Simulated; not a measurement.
# BClGaH₅Si: a spread of methods and bases, part 2 of 2

Gaussian basis; the settings change from run to run. Earlier steps stand in the parts before.

## Step 6: wB97X/cc-pVTZ-DK

Contents of in.yaml:

```yaml
crystal:
  periodic: [false, false, false]
  atoms:
    - {symbol: Si, position_ang: [0.315626, 1.250737, -1.018581]}
    - {symbol: B, position_ang: [0.494362, -0.539822, -0.102681]}
    - {symbol: Cl, position_ang: [1.799363, -1.605710, -0.593480]}
    - {symbol: Ga, position_ang: [-0.771421, -1.238107, 1.405804]}
    - {symbol: H, position_ang: [-1.032241, 1.324532, -1.653241]}
    - {symbol: H, position_ang: [0.371209, 2.322904, 0.016833]}
    - {symbol: H, position_ang: [1.354269, 1.515750, -2.050143]}
    - {symbol: H, position_ang: [-2.066211, -2.067250, 1.070962]}
    - {symbol: H, position_ang: [-0.464965, -0.963024, 2.924529]}
basis:
  gaussian: {orbitals: cc-pVTZ-DK}
hamiltonian: {xc: {name: wB97X}}
output: {forces: true}
```

Started as:

```console
> dft run in.yaml --threads 4 --pin off --events-out ev --progress --plain --max-ram 10444MiB
```

Log, shortened:

```text
Functional definition: wB97X
  name "wB97X"
  cite "Chai & Head-Gordon, J. Chem. Phys. 128, 084106 (2008) doi:10.1063/1.2834918"
  cite "Becke, J. Chem. Phys. 107, 8554 (1997) doi:10.1063/1.475007"
[...]
  # The coefficients of nought are those of the uniform gas.
[...]
      + exact_x_lr(omega)
[...]
      + integral(e_c_pw_opposite_spin*poly(b97_u_opposite, 1, cos1, cos2, cos3, cos4))
1481 factors; their error is unknown
318 factors; integrals over basis functions are off by at most 1.6e-5 eV
[...]
mean field -74111.42882542 eV, -2723.5447748036 hartree, gradient 7.9e-5 eV, S^2 0.000000; 0 other end points of the search recorded, 0 dependent functions left out
[...]
reference -74111.42878254 eV, -2723.5447732278 hartree; 36, 36 occupied and 175, 175 virtual orbitals, 1481 factors
Total energy: -74111.42878254 eV, -2723.5447732278 hartree
Relativity: scalar
Atom 0 at     0.315626     1.250737    -1.018581 Å, force    -0.038962     0.136839    -0.049831 eV/Å
Atom 1 at     0.494362    -0.539822    -0.102681 Å, force    -0.148422    -0.003276     0.130685 eV/Å
Atom 2 at     1.799363    -1.605710    -0.593480 Å, force     0.105997    -0.090627    -0.037532 eV/Å
Atom 3 at    -0.771421    -1.238107     1.405804 Å, force    -0.110128    -0.065973     0.134340 eV/Å
Atom 4 at    -1.032241     1.324532    -1.653241 Å, force     0.046307    -0.005299     0.014857 eV/Å
Atom 5 at     0.371209     2.322904     0.016833 Å, force     0.005120    -0.034467    -0.033934 eV/Å
Atom 6 at     1.354269     1.515750    -2.050143 Å, force    -0.026161    -0.024142     0.036600 eV/Å
Atom 7 at    -2.066211    -2.067250     1.070962 Å, force     0.212988     0.133104     0.052657 eV/Å
Atom 8 at    -0.464965    -0.963024     2.924529 Å, force    -0.046740    -0.046159    -0.247842 eV/Å
Dipole moment:    -0.016221     0.049445    -0.014830 e Å
```

Run time: 17 s. Hardware: 4 threads of Arm Neoverse N1, shared host; peak memory 0.82 GiB.

Largest force 0.257 eV/Å, dipole 0.26 D.

## Step 7: rPW86-PBE/def2-mTZVP

Options: charge -1, multiplicity 2, D3(BJ) dispersion.

Changes to in.yaml since step 6:

```diff
@@ -13,4 +13,5 @@
 basis:
-  gaussian: {orbitals: cc-pVTZ-DK}
-hamiltonian: {xc: {name: wB97X}}
-output: {forces: true}
+  gaussian: {orbitals: def2-mTZVP}
+total_charge: -1
+magnetization: {spin_polarized: true, initial_magnetization: 1}
+hamiltonian: {xc: {name: rPW86-PBE}, dispersion: d3bj}
```

Same command.

Log:

```text
Functional definition: rPW86-PBE
  name "rPW86-PBE"
  cite "Murray, Lee & Langreth, J. Chem. Theory Comput. 5, 2754 (2009) doi:10.1021/ct900365q"
  cite "Perdew, Burke & Ernzerhof, Phys. Rev. Lett. 77, 3865 (1996) doi:10.1103/PhysRevLett.77.3865"
  parent pbe
  exchange = rpw86_x
  correlation = pbe_c
1212 factors; their error is unknown
mean field evaluation 1: about -73573.7195 eV, gradient 3.8e1 eV
mean field evaluation 2: about -73560.4988 eV, gradient 6.4e1 eV
mean field evaluation 4: about -73577.4099 eV, gradient 1.3e1 eV
mean field evaluation 8: about -73579.2381 eV, gradient 8.7e-1 eV
mean field evaluation 16: about -73579.2497 eV, gradient 5.3e-3 eV
mean field evaluation 32: about -73579.2233 eV, gradient 3.0e-6 eV
mean field -73579.22471630 eV, -2703.9866345343 hartree, gradient 1.4e-5 eV, S^2 0.753673; 4 other end points of the search recorded, 0 dependent functions left out
reference -73579.22484969 eV, -2703.9866394361 hartree; 37, 36 occupied and 77, 78 virtual orbitals, 1212 factors
Total energy: -73579.43356087 eV, -2703.9943094305 hartree
```

Run time: 21 s. Hardware: 4 threads of Arm Neoverse N1, shared host.

⟨S²⟩ 0.754.

## Step 8: HF/def2-mTZVPP

This run has multiplicity 3, restricted open-shell orbitals, coordinates scaled by 1.25, a grid of angular degree 11, high accuracy.

Contents of in.yaml:

```yaml
crystal:
  periodic: [false, false, false]
  atoms:
    - {symbol: Si, position_ang: [0.394532, 1.563422, -1.273227]}
    - {symbol: B, position_ang: [0.617952, -0.674778, -0.128351]}
    - {symbol: Cl, position_ang: [2.249204, -2.007138, -0.741850]}
    - {symbol: Ga, position_ang: [-0.964276, -1.547633, 1.757255]}
    - {symbol: H, position_ang: [-1.290302, 1.655665, -2.066552]}
    - {symbol: H, position_ang: [0.464012, 2.903630, 0.021041]}
    - {symbol: H, position_ang: [1.692837, 1.894687, -2.562678]}
    - {symbol: H, position_ang: [-2.582764, -2.584062, 1.338702]}
    - {symbol: H, position_ang: [-0.581207, -1.203780, 3.655661]}
basis:
  gaussian: {orbitals: def2-mTZVPP, final_grid: {core_spheres: 5, valence_spheres: 4, degree: 11}}
magnetization: {spin_polarized: false, initial_magnetization: 2}
hamiltonian: {xc: {name: HF}}
accuracy: high
output: {forces: true}
```

The command is unchanged.

Log, shortened:

```text
Functional definition: HF
  name "HF"
  cite "Fock, Z. Phys. 61, 126 (1930) doi:10.1007/BF01340294"
  parent pbe
[...]
2627 factors; integrals over basis functions are off by at most 2.7e-8 eV
[...]
mean field -73442.07130936 eV, -2698.9463397949 hartree, gradient 3.1e-8 eV, S^2 2.000000; 3 other end points of the search recorded, 0 dependent functions left out
[...]
reference -73442.07130936 eV, -2698.9463397949 hartree; 37, 35 occupied and 97, 99 virtual orbitals, 2627 factors
Total energy: -73442.07130936 eV, -2698.9463397949 hartree
Atom 0 at     0.394532     1.563422    -1.273227 Å, force    -0.755851     1.344169    -0.181516 eV/Å
Atom 1 at     0.617952    -0.674778    -0.128351 Å, force     1.576510     0.008963    -1.357066 eV/Å
Atom 2 at     2.249204    -2.007138    -0.741850 Å, force    -2.526899     1.843650     1.079654 eV/Å
Atom 3 at    -0.964276    -1.547633     1.757255 Å, force    -1.123425    -0.680958     1.375791 eV/Å
Atom 4 at    -1.290302     1.655665    -2.066552 Å, force     3.291770    -0.223265     1.532758 eV/Å
Atom 5 at     0.464012     2.903630     0.021041 Å, force    -0.099703    -2.639283    -2.501035 eV/Å
Atom 6 at     1.692837     1.894687    -2.562678 Å, force    -2.492390    -0.880904     2.623209 eV/Å
Atom 7 at    -2.582764    -2.584062     1.338702 Å, force     2.528380     1.623030     0.408376 eV/Å
Atom 8 at    -0.581207    -1.203780     3.655661 Å, force    -0.398394    -0.395402    -2.980171 eV/Å
Dipole moment:    -0.836405     0.373315     0.500257 e Å
```

Wall time 20 s (4 threads of Arm Neoverse N1, shared host); peak memory 0.64 GiB.

Largest force 3.724 eV/Å, dipole 5.01 D.

## Step 9: rPW86-PBE/aug-cc-pVDZ

Set apart from the defaults: multiplicity 3.

Contents of in.yaml:

```yaml
crystal:
  periodic: [false, false, false]
  atoms:
    - {symbol: Si, position_ang: [0.315626, 1.250737, -1.018581]}
    - {symbol: B, position_ang: [0.494362, -0.539822, -0.102681]}
    - {symbol: Cl, position_ang: [1.799363, -1.605710, -0.593480]}
    - {symbol: Ga, position_ang: [-0.771421, -1.238107, 1.405804]}
    - {symbol: H, position_ang: [-1.032241, 1.324532, -1.653241]}
    - {symbol: H, position_ang: [0.371209, 2.322904, 0.016833]}
    - {symbol: H, position_ang: [1.354269, 1.515750, -2.050143]}
    - {symbol: H, position_ang: [-2.066211, -2.067250, 1.070962]}
    - {symbol: H, position_ang: [-0.464965, -0.963024, 2.924529]}
basis:
  gaussian: {orbitals: aug-cc-pVDZ}
magnetization: {spin_polarized: true, initial_magnetization: 2}
hamiltonian: {xc: {name: rPW86-PBE}}
output: {forces: true}
```

The command is unchanged.

Log, shortened:

```text
Functional definition: rPW86-PBE
  name "rPW86-PBE"
  cite "Murray, Lee & Langreth, J. Chem. Theory Comput. 5, 2754 (2009) doi:10.1021/ct900365q"
  cite "Perdew, Burke & Ernzerhof, Phys. Rev. Lett. 77, 3865 (1996) doi:10.1103/PhysRevLett.77.3865"
  parent pbe
[...]
1615 factors; their error is unknown
[...]
mean field -73574.89770600 eV, -2703.8276198387 hartree, gradient 1.3e-5 eV, S^2 2.006015; 4 other end points of the search recorded, 0 dependent functions left out
[...]
reference -73574.89792720 eV, -2703.8276279676 hartree; 37, 35 occupied and 121, 123 virtual orbitals, 1615 factors
Total energy: -73574.89792720 eV, -2703.8276279676 hartree
Atom 0 at     0.315626     1.250737    -1.018581 Å, force    -0.663922     0.037394     0.538566 eV/Å
Atom 1 at     0.494362    -0.539822    -0.102681 Å, force     0.367271     0.288732    -0.475165 eV/Å
Atom 2 at     1.799363    -1.605710    -0.593480 Å, force     0.531927    -0.679108    -0.058198 eV/Å
Atom 3 at    -0.771421    -1.238107     1.405804 Å, force    -0.338220     0.096679     0.236820 eV/Å
Atom 4 at    -1.032241     1.324532    -1.653241 Å, force    -0.265818     0.140556    -0.218328 eV/Å
Atom 5 at     0.371209     2.322904     0.016833 Å, force     0.024122     0.342037     0.131990 eV/Å
Atom 6 at     1.354269     1.515750    -2.050143 Å, force     0.292965    -0.199438    -0.126259 eV/Å
Atom 7 at    -2.066211    -2.067250     1.070962 Å, force    -0.167163    -0.147723    -0.239110 eV/Å
Atom 8 at    -0.464965    -0.963024     2.924529 Å, force     0.218838     0.120872     0.209683 eV/Å
Dipole moment:    -0.136884    -0.038953     0.141736 e Å
```

It took 32 s on 4 threads of Arm Neoverse N1, shared host; peak memory 0.5 GiB.

Largest force 0.865 eV/Å, dipole 0.96 D, ⟨S²⟩ 2.006.

## Step 10: r2SCANh/def2-SVP

This run has multiplicity 3, density fitting with def2-universal-jkfit.

Changes to in.yaml since step 9:

```diff
@@ -13,5 +13,5 @@
 basis:
-  gaussian: {orbitals: aug-cc-pVDZ}
+  gaussian: {orbitals: def2-SVP, fitting: {mean_field: def2-universal-jkfit}}
 magnetization: {spin_polarized: true, initial_magnetization: 2}
-hamiltonian: {xc: {name: rPW86-PBE}}
+hamiltonian: {xc: {name: r2SCANh}}
 output: {forces: true}
```

Launched as before.

Log, shortened:

```text
Functional definition: r2SCANh
  name "r2SCANh"
  cite "Bursch, Neugebauer, Ehlert & Grimme, J. Chem. Phys. 156, 134105 (2022) doi:10.1063/5.0086040"
  cite "Furness, Kaplan, Ning, Perdew & Sun, J. Phys. Chem. Lett. 11, 8208 (2020) doi:10.1021/acs.jpclett.0c02405"
  cite "Furness, Kaplan, Ning, Perdew & Sun, J. Phys. Chem. Lett. 11, 9248 (2020) doi:10.1021/acs.jpclett.0c03077"
  parent r2scan
[...]
687 factors; integrals over basis functions are off by at most 3.8e-1 eV
[...]
mean field -73517.14656166 eV, -2701.7053044293 hartree, gradient 4.9e-5 eV, S^2 2.011739; 1 other end points of the search recorded, 0 dependent functions left out
[...]
reference -73517.14657505 eV, -2701.7053049214 hartree; 37, 35 occupied and 70, 72 virtual orbitals, 687 factors
Total energy: -73517.14657505 eV, -2701.7053049214 hartree
Atom 0 at     0.315626     1.250737    -1.018581 Å, force    -0.746372     0.025068     0.613830 eV/Å
Atom 1 at     0.494362    -0.539822    -0.102681 Å, force     0.523764     0.238354    -0.580155 eV/Å
Atom 2 at     1.799363    -1.605710    -0.593480 Å, force     0.277112    -0.521960     0.069024 eV/Å
Atom 3 at    -0.771421    -1.238107     1.405804 Å, force    -0.405740     0.073736     0.308736 eV/Å
Atom 4 at    -1.032241     1.324532    -1.653241 Å, force    -0.064605     0.157385    -0.130004 eV/Å
Atom 5 at     0.371209     2.322904     0.016833 Å, force     0.007721     0.204588    -0.038653 eV/Å
Atom 6 at     1.354269     1.515750    -2.050143 Å, force     0.145730    -0.256165     0.031668 eV/Å
Atom 7 at    -2.066211    -2.067250     1.070962 Å, force     0.078455     0.002770    -0.198851 eV/Å
Atom 8 at    -0.464965    -0.963024     2.924529 Å, force     0.183933     0.076224    -0.075596 eV/Å
Dipole moment:    -0.144924    -0.055368     0.158465 e Å
```

Wall time 9.5 s (4 threads of Arm Neoverse N1, shared host).

Largest force 0.967 eV/Å, dipole 1.07 D, ⟨S²⟩ 2.012.

## Step 11: All runs side by side

```csv
level,charge,multiplicity,geometry,functions,energy (eV),time
wB97M-V/cc-pVTZ,0,1,relaxed,211,-73991.167,20 s
B97/ANO-RCC-VTZP,0,1,shaken,211,-74103.282,25 s
HSE06/aug-cc-pVDZ,0,1,shaken,158,-73515.797,7.5 s
LC-wPBE/6-31G*,0,1,scaled,98,-73511.645,2.5 s
wB97X/cc-pVTZ-DK,0,1,relaxed,211,-74111.429,17 s
rPW86-PBE/def2-mTZVP,-1,2,relaxed,114,-73579.434,21 s
HF/def2-mTZVPP,0,3,scaled,134,-73442.071,20 s
rPW86-PBE/aug-cc-pVDZ,0,3,relaxed,158,-73574.898,32 s
r2SCANh/def2-SVP,0,3,relaxed,107,-73517.147,9.5 s
```

## Step 12: Results

This closing draws on all 2 parts.

| quantity | value |
| --- | --- |
| runs | 9 |
| quickest | LC-wPBE/6-31G*, 2.5 s |
| slowest | rPW86-PBE/aug-cc-pVDZ, 32 s |
| spread of total energies, same state and geometry | 120.3 eV |
| dipole, same state and geometry | 0.19 to 0.26 D |

What this shows: rPW86-PBE/aug-cc-pVDZ took 13 times as long as LC-wPBE/6-31G*. The jobs differ in tasks and options as well as level. At the PBE0-D4/def2-TZVP geometry and in the same state, the sound runs without point charges leave forces up to 0.34 eV/Å (wB97M-V/cc-pVTZ), against 15.9 eV/Å where the atoms were moved.
